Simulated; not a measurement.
**CO on a Ti(111) slab cut from the Im-3m phase: a line through a two-coordinate scan**

Aim: follow the energy of CO on a Ti(111) slab cut from the Im-3m phase (6 atoms of substrate and one adsorbate in a 1 × 1 cell) along one coordinate, position of O7 along the first surface vector, from above Ti6, with the other held at position of O7 along the second surface vector, from above Ti6 = 0.222.

Program: an electronic-structure code. Level of theory: DFT PBE+D3(BJ), scalar-relativistic, plane waves, PAW. These are calculated values, not measurements.

8 further runs of the same task are left out: 1 that didn't finish, 7 set aside as unsound or not needed. Runs told in other sessions of the task aren't counted.

## 1. The structure to begin with

It takes space group P1 (No. 1, triclinic). Conventional cell: a = 4.519 Å, b = 4.519 Å, c = 22.838 Å, α = 90.00°, β = 90.00°, γ = 120.00°. Around Ti (site symmetry 1) lie 4 Ti at 2.72 to 2.77 Å. Around Ti (site symmetry 1) lie 7 Ti at 2.50 to 2.77 Å. Ti (site symmetry 1) is surrounded by 7 Ti at 2.64 to 2.77 Å. Ti (site symmetry 1) is surrounded by 7 Ti at 2.70 to 2.75 Å. Around Ti (site symmetry 1) lie 7 Ti at 2.50 to 2.82 Å. Ti (site symmetry 1) has 4 Ti at 2.64 to 2.82 Å in its first shell of neighbours. O (site symmetry 1) is surrounded by 1 C at 1.15 Å. Around C (site symmetry 1) lie 1 O at 1.15 Å.

Structure file:

```xyz
8
Lattice="4.5190 0.0000 0.0000 -2.2595 3.9135 0.0000 0.0000 0.0000 22.8377" Properties=species:S:1:pos:R:3 pbc="T T T"
Ti    2.2595    1.3045    4.0000
Ti    0.0000    2.6090    4.9224
Ti    0.0000    0.0000    5.8449
Ti    2.2595    1.3045    6.7157
Ti    0.0000    2.6090    7.4228
Ti    0.0000    0.0000    8.4877
O    -0.5021    0.8697   11.6877
C    -0.5021    0.8697   12.8377
```

This is the geometry of the first run shown, built on a cell relaxed beforehand with the same method.

## 2. The scan

Atoms count from 1 in the order of the input.

CO (O end down) is moved over the surface cell at a fixed height above a rigid substrate; the origin of the map has the adsorbate above Ti6; the height is held at 3.20 Å.

The axes are (1) position of O7 along the first surface vector, from above Ti6: 9 values from 0.000 to 0.889, periodic; (2) position of O7 along the second surface vector, from above Ti6: 9 values from 0.000 to 0.889, periodic.

Nothing else is relaxed. Points are written as (first, second).

The two vectors of the plane (Å): (4.519, 0.000, 0.000); (-2.260, 3.913, 0.000).

## 3. The run at (0/9, 2/9) of the map's two axes

The cell repeats along c, and a dipole correction in the vacuum removes the field between the copies.

input.yaml

```yaml
crystal:
  lattice:
    - [4.5189557244, 0.0, 0.0]
    - [-2.2594778622, 3.9135304559, 0.0]
    - [0.0, 0.0, 22.8376940545]
  atoms:
    - { symbol: Ti, position: [0.6666666667, 0.3333333333, 0.1751490317] }
    - { symbol: Ti, position: [0.3333333333, 0.6666666667, 0.2155396233] }
    - { symbol: Ti, position: [0.0, 0.0, 0.255930215] }
    - { symbol: Ti, position: [0.6666666667, 0.3333333333, 0.2940630342] }
    - { symbol: Ti, position: [0.3333333333, 0.6666666667, 0.3250246441] }
    - { symbol: Ti, position: [0.0, 0.0, 0.3716528488] }
    - { symbol: O, position: [0.0, 0.2222222222, 0.5117720741] }
    - { symbol: C, position: [0.0, 0.2222222222, 0.5621274207] }
basis:
  ecutwfc: 420
kpoints:
  mp_grid: { grid: [6, 6, 1] }
hamiltonian:
  xc: pbe
  pseudopotentials: { kind: paw, paw: { folder: soft_1 } }
  dispersion: d3bj
scf:
  occupations: { method: gaussian, width: 0.1 }
output:
  forces: true
  eigenvalues: true
efield:
  axis: 3
  dipole_correction: true
  ramp_width: 0.04
```

On the command line:

```sh
> dft run input.yaml --threads 1 --pin off --max-ram 3072MiB --backend cpu --events-out ev --progress --plain --runs-dir out
```

What it wrote, cut to the lines that bear on the results:

```text
Warning: RAYON_NUM_THREADS=1 ignored (pool sized by the plan → 1); use --threads N
[...]
Pseudopotentials: kind: paw
Pseudopotential: Ti, paw, valence charge 12, recommended cutoff 420 eV (normal), <dir>
Pseudopotential: O, paw, valence charge 6, recommended cutoff 420 eV (normal), <dir>
Pseudopotential: C, paw, valence charge 4, recommended cutoff 420 eV (normal), <dir>
Functional definition: PBE
[...]
Crystal: 8 atoms, lattice volume = 403.886 Å³
Basis set: ecut = 420 eV, 7907 PW (Γ), exchange–correlation on 64×64×320 points (8 copies of the dense FFT grid, shifted against one another)
Bands: 50, of which v1, the nominal top of the filled ones, is band 41 counted from 1 (40 counted from 0)
Symmetry: 1 space group operations
Space group: P1 (ITA 1), of the structure as read, at distance tolerance 7.4e-5 Å
k-points: 20 of 36 (time reversal used)
[...]
SCF iter   1: F=—  HF=-15822.828562 eV  |F-HF|=—  |Δ(HF+E_count)|=         —  Δρ=7.12e-2  dr2=1.07e2  ethr=3.10e-3  p=0.000 e·Å  D=9.99e-7 V/Å  ΔV_dip=-0.00 eV  dr2_dipole=3.74e-2  V_vac-E_F(+/−)=8.31/8.31 eV  ⟨swp⟩=8.7  Hψ=5025  notcnv=0
[...]
SCF iter  20: F=-15811.811693 eV  HF=-15811.811693 eV  |F-HF|=1.85e-8  |Δ(HF+E_count)|=   7.26e-8  Δρ=1.73e-6  dr2=4.81e-8  ethr=1.22e-10  p=-0.013 e·Å  D=-5.66e-3 V/Å  ΔV_dip=0.13 eV  dr2_dipole=1.57e-8  V_vac-E_F(+/−)=3.59/3.46 eV  ⟨swp⟩=17.9  Hψ=5302  notcnv=0
[...]
SCF converged after 20 iterations
Free energy (F): -15811.811693 eV
[...]
E sigma→0 (E₀):  -15811.779906 eV
Entropy (-TS):   -0.063574 eV (-7.947 meV/atom)
Fermi energy:    1.417055 eV
Dipole field:    D = -0.005543 V/Å  (p = -0.012372 e·Å, saw-weighted, corrected)
Work function:   Φ+ = 3.5893 eV   Φ− = 3.4626 eV
Levels:          The Fermi level and band energies are counted from a zero that moves with the ramp; work functions are not
[...]
--- Forces (eV/Å), atoms counted from 1 ---
  atom   1  Ti    -0.00108822    -0.00415512     0.01897498
  atom   2  Ti     0.00309762     0.00431159     0.47318002
  atom   3  Ti     0.00004967     0.00020469    -0.47068924
  atom   4  Ti    -0.00187061    -0.00193985    -0.02492437
  atom   5  Ti     0.00537147    -0.00381342     0.00499948
  atom   6  Ti    -0.02748590     0.04976819     0.07887573
  atom   7  O      0.03039661    -0.06557043     1.27762877
  atom   8  C     -0.00847413     0.02120062    -1.35810499
[...]
--- Band table (eV; the first three rows and the last of 20) ---
[...]
```

Wall time 24 s (1 thread of AMD EPYC 9R45 (Zen 5), shared host); peak memory 0.7 GiB.

Read from this run: work function 3.59 eV (top face), 3.46 eV (bottom face); dipole along +c -0.012 e·Å per cell.

## 4. Point (1/9, 2/9) of the map's two axes

Edit input.yaml of step 3 so:

```diff
@@ -12,4 +12,4 @@
     - { symbol: Ti, position: [0.0, 0.0, 0.3716528488] }
-    - { symbol: O, position: [0.0, 0.2222222222, 0.5117720741] }
-    - { symbol: C, position: [0.0, 0.2222222222, 0.5621274207] }
+    - { symbol: O, position: [0.1111111111, 0.2222222222, 0.5117720741] }
+    - { symbol: C, position: [0.1111111111, 0.2222222222, 0.5621274207] }
 basis:
```

On the command line:

```sh
> dft run input.yaml --threads 1 --pin off --max-ram 3072MiB --backend cpu --events-out ev --progress --plain --runs-dir out
```

What it wrote, cut to the lines that bear on the results:

```text
Warning: RAYON_NUM_THREADS=1 ignored (pool sized by the plan → 1); use --threads N
[...]
Pseudopotentials: kind: paw
Pseudopotential: Ti, paw, valence charge 12, recommended cutoff 420 eV (normal), <dir>
Pseudopotential: O, paw, valence charge 6, recommended cutoff 420 eV (normal), <dir>
Pseudopotential: C, paw, valence charge 4, recommended cutoff 420 eV (normal), <dir>
Functional definition: PBE
[...]
Crystal: 8 atoms, lattice volume = 403.886 Å³
Basis set: ecut = 420 eV, 7907 PW (Γ), exchange–correlation on 64×64×320 points (8 copies of the dense FFT grid, shifted against one another)
Bands: 50, of which v1, the nominal top of the filled ones, is band 41 counted from 1 (40 counted from 0)
Symmetry: 2 space group operations
Space group: Cm (ITA 8), of the structure as read, at distance tolerance 7.4e-5 Å
k-points: 13 of 36 (time reversal used)
[...]
SCF converged after 19 iterations
Free energy (F): -15811.817510 eV
[...]
E sigma→0 (E₀):  -15811.785696 eV
Entropy (-TS):   -0.063628 eV (-7.953 meV/atom)
Fermi energy:    1.417962 eV
Dipole field:    D = -0.005528 V/Å  (p = -0.012340 e·Å, saw-weighted, corrected)
Work function:   Φ+ = 3.5869 eV   Φ− = 3.4607 eV
Levels:          The Fermi level and band energies are counted from a zero that moves with the ramp; work functions are not
[...]
--- Forces (eV/Å), atoms counted from 1 ---
  atom   1  Ti     0.00000000    -0.00575579     0.01776527
  atom   2  Ti     0.00000000     0.00594017     0.47271445
  atom   3  Ti     0.00000000     0.00094565    -0.47193271
  atom   4  Ti     0.00000000    -0.00254589    -0.02385717
  atom   5  Ti     0.00000000    -0.00476093     0.00575853
  atom   6  Ti     0.00000000     0.05641872     0.09215862
  atom   7  O      0.00000000    -0.07415718     1.25462115
  atom   8  C      0.00000000     0.02391844    -1.34736782
[...]
--- Band table (eV; the first three rows and the last of 13) ---
[...]
```

Run time: 16 s. Hardware: 1 thread of AMD EPYC 9R45 (Zen 5), shared host; peak memory 0.63 GiB.

This gives work function 3.59 eV (top face), 3.46 eV (bottom face); dipole along +c -0.012 e·Å per cell.

## 5. Grid point (4/9, 2/9) of the map's two axes

Edit input.yaml of step 4 so:

```diff
@@ -12,4 +12,4 @@
     - { symbol: Ti, position: [0.0, 0.0, 0.3716528488] }
-    - { symbol: O, position: [0.1111111111, 0.2222222222, 0.5117720741] }
-    - { symbol: C, position: [0.1111111111, 0.2222222222, 0.5621274207] }
+    - { symbol: O, position: [0.4444444444, 0.2222222222, 0.5117720741] }
+    - { symbol: C, position: [0.4444444444, 0.2222222222, 0.5621274207] }
 basis:
```

On the command line:

```sh
> dft run input.yaml --threads 1 --pin off --max-ram 3072MiB --backend cpu --events-out ev --progress --plain --runs-dir out
```

What it wrote, cut to the lines that bear on the results:

```text
Warning: RAYON_NUM_THREADS=1 ignored (pool sized by the plan → 1); use --threads N
[...]
Pseudopotentials: kind: paw
Pseudopotential: Ti, paw, valence charge 12, recommended cutoff 420 eV (normal), <dir>
Pseudopotential: O, paw, valence charge 6, recommended cutoff 420 eV (normal), <dir>
Pseudopotential: C, paw, valence charge 4, recommended cutoff 420 eV (normal), <dir>
Functional definition: PBE
[...]
Crystal: 8 atoms, lattice volume = 403.886 Å³
Basis set: ecut = 420 eV, 7907 PW (Γ), exchange–correlation on 64×64×320 points (8 copies of the dense FFT grid, shifted against one another)
Bands: 50, of which v1, the nominal top of the filled ones, is band 41 counted from 1 (40 counted from 0)
Symmetry: 2 space group operations
Space group: Cm (ITA 8), of the structure as read, at distance tolerance 7.4e-5 Å
k-points: 13 of 36 (time reversal used)
[...]
SCF converged after 27 iterations
Free energy (F): -15811.782925 eV
[...]
E sigma→0 (E₀):  -15811.751140 eV
Entropy (-TS):   -0.063569 eV (-7.946 meV/atom)
Fermi energy:    1.408941 eV
Dipole field:    D = -0.006930 V/Å  (p = -0.015468 e·Å, saw-weighted, corrected)
Work function:   Φ+ = 3.6214 eV   Φ− = 3.4631 eV
Levels:          The Fermi level and band energies are counted from a zero that moves with the ramp; work functions are not
[...]
--- Forces (eV/Å), atoms counted from 1 ---
  atom   1  Ti     0.00216844     0.00125195     0.02473868
  atom   2  Ti    -0.00428512    -0.00247401     0.47284582
  atom   3  Ti    -0.00167643    -0.00096789    -0.46595545
  atom   4  Ti     0.00221817     0.00128066    -0.03138189
  atom   5  Ti    -0.00201985    -0.00116616     0.00506189
  atom   6  Ti     0.02879359     0.01662399     0.01734896
  atom   7  O     -0.03673039    -0.02120630     1.39025997
  atom   8  C      0.01153772     0.00666130    -1.41299127
[...]
--- Band table (eV; the first three rows and the last of 13) ---
[...]
```

It took 18 s on 1 thread of AMD EPYC 9R45 (Zen 5), shared host; peak memory 0.62 GiB.

From the log: work function 3.62 eV (top face), 3.46 eV (bottom face); dipole along +c -0.015 e·Å per cell.

## 6. Grid point (6/9, 2/9) of the map's two axes

Edit input.yaml of step 5 so:

```diff
@@ -12,4 +12,4 @@
     - { symbol: Ti, position: [0.0, 0.0, 0.3716528488] }
-    - { symbol: O, position: [0.4444444444, 0.2222222222, 0.5117720741] }
-    - { symbol: C, position: [0.4444444444, 0.2222222222, 0.5621274207] }
+    - { symbol: O, position: [0.6666666667, 0.2222222222, 0.5117720741] }
+    - { symbol: C, position: [0.6666666667, 0.2222222222, 0.5621274207] }
 basis:
```

On the command line:

```sh
> dft run input.yaml --threads 1 --pin off --max-ram 3072MiB --backend cpu --events-out ev --progress --plain --runs-dir out
```

What it wrote, cut to the lines that bear on the results:

```text
Warning: RAYON_NUM_THREADS=1 ignored (pool sized by the plan → 1); use --threads N
[...]
Pseudopotentials: kind: paw
Pseudopotential: Ti, paw, valence charge 12, recommended cutoff 420 eV (normal), <dir>
Pseudopotential: O, paw, valence charge 6, recommended cutoff 420 eV (normal), <dir>
Pseudopotential: C, paw, valence charge 4, recommended cutoff 420 eV (normal), <dir>
Functional definition: PBE
[...]
Crystal: 8 atoms, lattice volume = 403.886 Å³
Basis set: ecut = 420 eV, 7907 PW (Γ), exchange–correlation on 64×64×320 points (8 copies of the dense FFT grid, shifted against one another)
Bands: 50, of which v1, the nominal top of the filled ones, is band 41 counted from 1 (40 counted from 0)
Symmetry: 1 space group operations
Space group: P1 (ITA 1), of the structure as read, at distance tolerance 7.4e-5 Å
k-points: 20 of 36 (time reversal used)
[...]
SCF converged after 17 iterations
Free energy (F): -15811.774001 eV
[...]
E sigma→0 (E₀):  -15811.742186 eV
Entropy (-TS):   -0.063631 eV (-7.954 meV/atom)
Fermi energy:    1.404396 eV
Dipole field:    D = -0.007738 V/Å  (p = -0.017271 e·Å, saw-weighted, corrected)
Work function:   Φ+ = 3.6382 eV   Φ− = 3.4614 eV
Levels:          The Fermi level and band energies are counted from a zero that moves with the ramp; work functions are not
[...]
--- Forces (eV/Å), atoms counted from 1 ---
  atom   1  Ti    -0.00090263     0.00208481     0.02632839
  atom   2  Ti     0.00169450    -0.00417005     0.47223534
  atom   3  Ti     0.00079312    -0.00058989    -0.46492059
  atom   4  Ti    -0.00086229     0.00242426    -0.03342974
  atom   5  Ti     0.00025122    -0.00095506     0.00593350
  atom   6  Ti    -0.01032262     0.00614569    -0.00014534
  atom   7  O      0.01389121    -0.00669076     1.42418847
  atom   8  C     -0.00454173     0.00174720    -1.43024221
[...]
--- Band table (eV; the first three rows and the last of 20) ---
[...]
```

It took 23 s on 1 thread of AMD EPYC 9R45 (Zen 5), shared host; peak memory 0.7 GiB.

Read from this run: work function 3.64 eV (top face), 3.46 eV (bottom face); dipole along +c -0.017 e·Å per cell.

## 7. Point (8/9, 2/9) of the map's two axes

Edit input.yaml of step 6 so:

```diff
@@ -12,4 +12,4 @@
     - { symbol: Ti, position: [0.0, 0.0, 0.3716528488] }
-    - { symbol: O, position: [0.6666666667, 0.2222222222, 0.5117720741] }
-    - { symbol: C, position: [0.6666666667, 0.2222222222, 0.5621274207] }
+    - { symbol: O, position: [0.8888888889, 0.2222222222, 0.5117720741] }
+    - { symbol: C, position: [0.8888888889, 0.2222222222, 0.5621274207] }
 basis:
```

On the command line:

```sh
> dft run input.yaml --threads 1 --pin off --max-ram 3072MiB --backend cpu --events-out ev --progress --plain --runs-dir out
```

What it wrote, cut to the lines that bear on the results:

```text
Warning: RAYON_NUM_THREADS=1 ignored (pool sized by the plan → 1); use --threads N
[...]
Pseudopotentials: kind: paw
Pseudopotential: Ti, paw, valence charge 12, recommended cutoff 420 eV (normal), <dir>
Pseudopotential: O, paw, valence charge 6, recommended cutoff 420 eV (normal), <dir>
Pseudopotential: C, paw, valence charge 4, recommended cutoff 420 eV (normal), <dir>
Functional definition: PBE
[...]
Crystal: 8 atoms, lattice volume = 403.886 Å³
Basis set: ecut = 420 eV, 7907 PW (Γ), exchange–correlation on 64×64×320 points (8 copies of the dense FFT grid, shifted against one another)
Bands: 50, of which v1, the nominal top of the filled ones, is band 41 counted from 1 (40 counted from 0)
Symmetry: 1 space group operations
Space group: P1 (ITA 1), of the structure as read, at distance tolerance 7.4e-5 Å
k-points: 20 of 36 (time reversal used)
[...]
SCF converged after 24 iterations
Free energy (F): -15811.797664 eV
[...]
E sigma→0 (E₀):  -15811.765901 eV
Entropy (-TS):   -0.063526 eV (-7.941 meV/atom)
Fermi energy:    1.414416 eV
Dipole field:    D = -0.006254 V/Å  (p = -0.013960 e·Å, saw-weighted, corrected)
Work function:   Φ+ = 3.6036 eV   Φ− = 3.4607 eV
Levels:          The Fermi level and band energies are counted from a zero that moves with the ramp; work functions are not
[...]
--- Forces (eV/Å), atoms counted from 1 ---
  atom   1  Ti    -0.00213869    -0.00099271     0.02180274
  atom   2  Ti     0.00484109     0.00073787     0.47347833
  atom   3  Ti     0.00108820    -0.00085740    -0.46797683
  atom   4  Ti    -0.00267353    -0.00042965    -0.02789884
  atom   5  Ti     0.00519517    -0.00212263     0.00451397
  atom   6  Ti    -0.03757773     0.03367084     0.04789493
  atom   7  O      0.04435355    -0.04436344     1.33322316
  atom   8  C     -0.01309284     0.01435887    -1.38493825
[...]
--- Band table (eV; the first three rows and the last of 20) ---
[...]
```

It took 26 s on 1 thread of AMD EPYC 9R45 (Zen 5), shared host; peak memory 0.7 GiB.

From the log: work function 3.60 eV (top face), 3.46 eV (bottom face); dipole along +c -0.014 e·Å per cell.

## 8. The line in numbers

```
position of O7 along the first surface vector, from above Ti6  step  energy (meV)  slope (meV per unit fraction)  work function of the top face (eV)  dipole moment (e·Å)
                                                        0.000     3             6                            −99                               3.589               −0.012
                                                        0.111     4             0                              0                               3.587               −0.012
                                                        0.222     –             6                             99                               3.589               −0.012
                                                        0.333     –            20                            141                               3.604               −0.014
                                                        0.444     5            35                            114                               3.621               −0.015
                                                        0.556     –            44                             42                               3.638               −0.017
                                                        0.667     6            44                            −42                               3.638               −0.017
                                                        0.778     –            35                           −114                               3.621               −0.015
                                                        0.889     7            20                           −141                               3.604               −0.014
```

Energies count from the lowest point of the line. Rows without a step come from runs not printed here or follow by symmetry. Slopes come from the forces (and the stress, where the cell changes), not from differences of energies.

**Reading.** The lowest point computed on the line is at 0.111. Energies and slopes round the minimum, fitted together, put the minimum at 0.1111, with a curvature of about 990 meV per (unit fraction)². The highest point computed, at 0.556, lies 44 meV above the lowest. This is one cut through a surface in two coordinates; the map's lowest point lies off it. The host is rigid and the atom is kept to this plane, so wells and barriers of the map are not those of diffusion. Spin polarisation is off in the runs that give these values; a magnetic solution could lie lower.
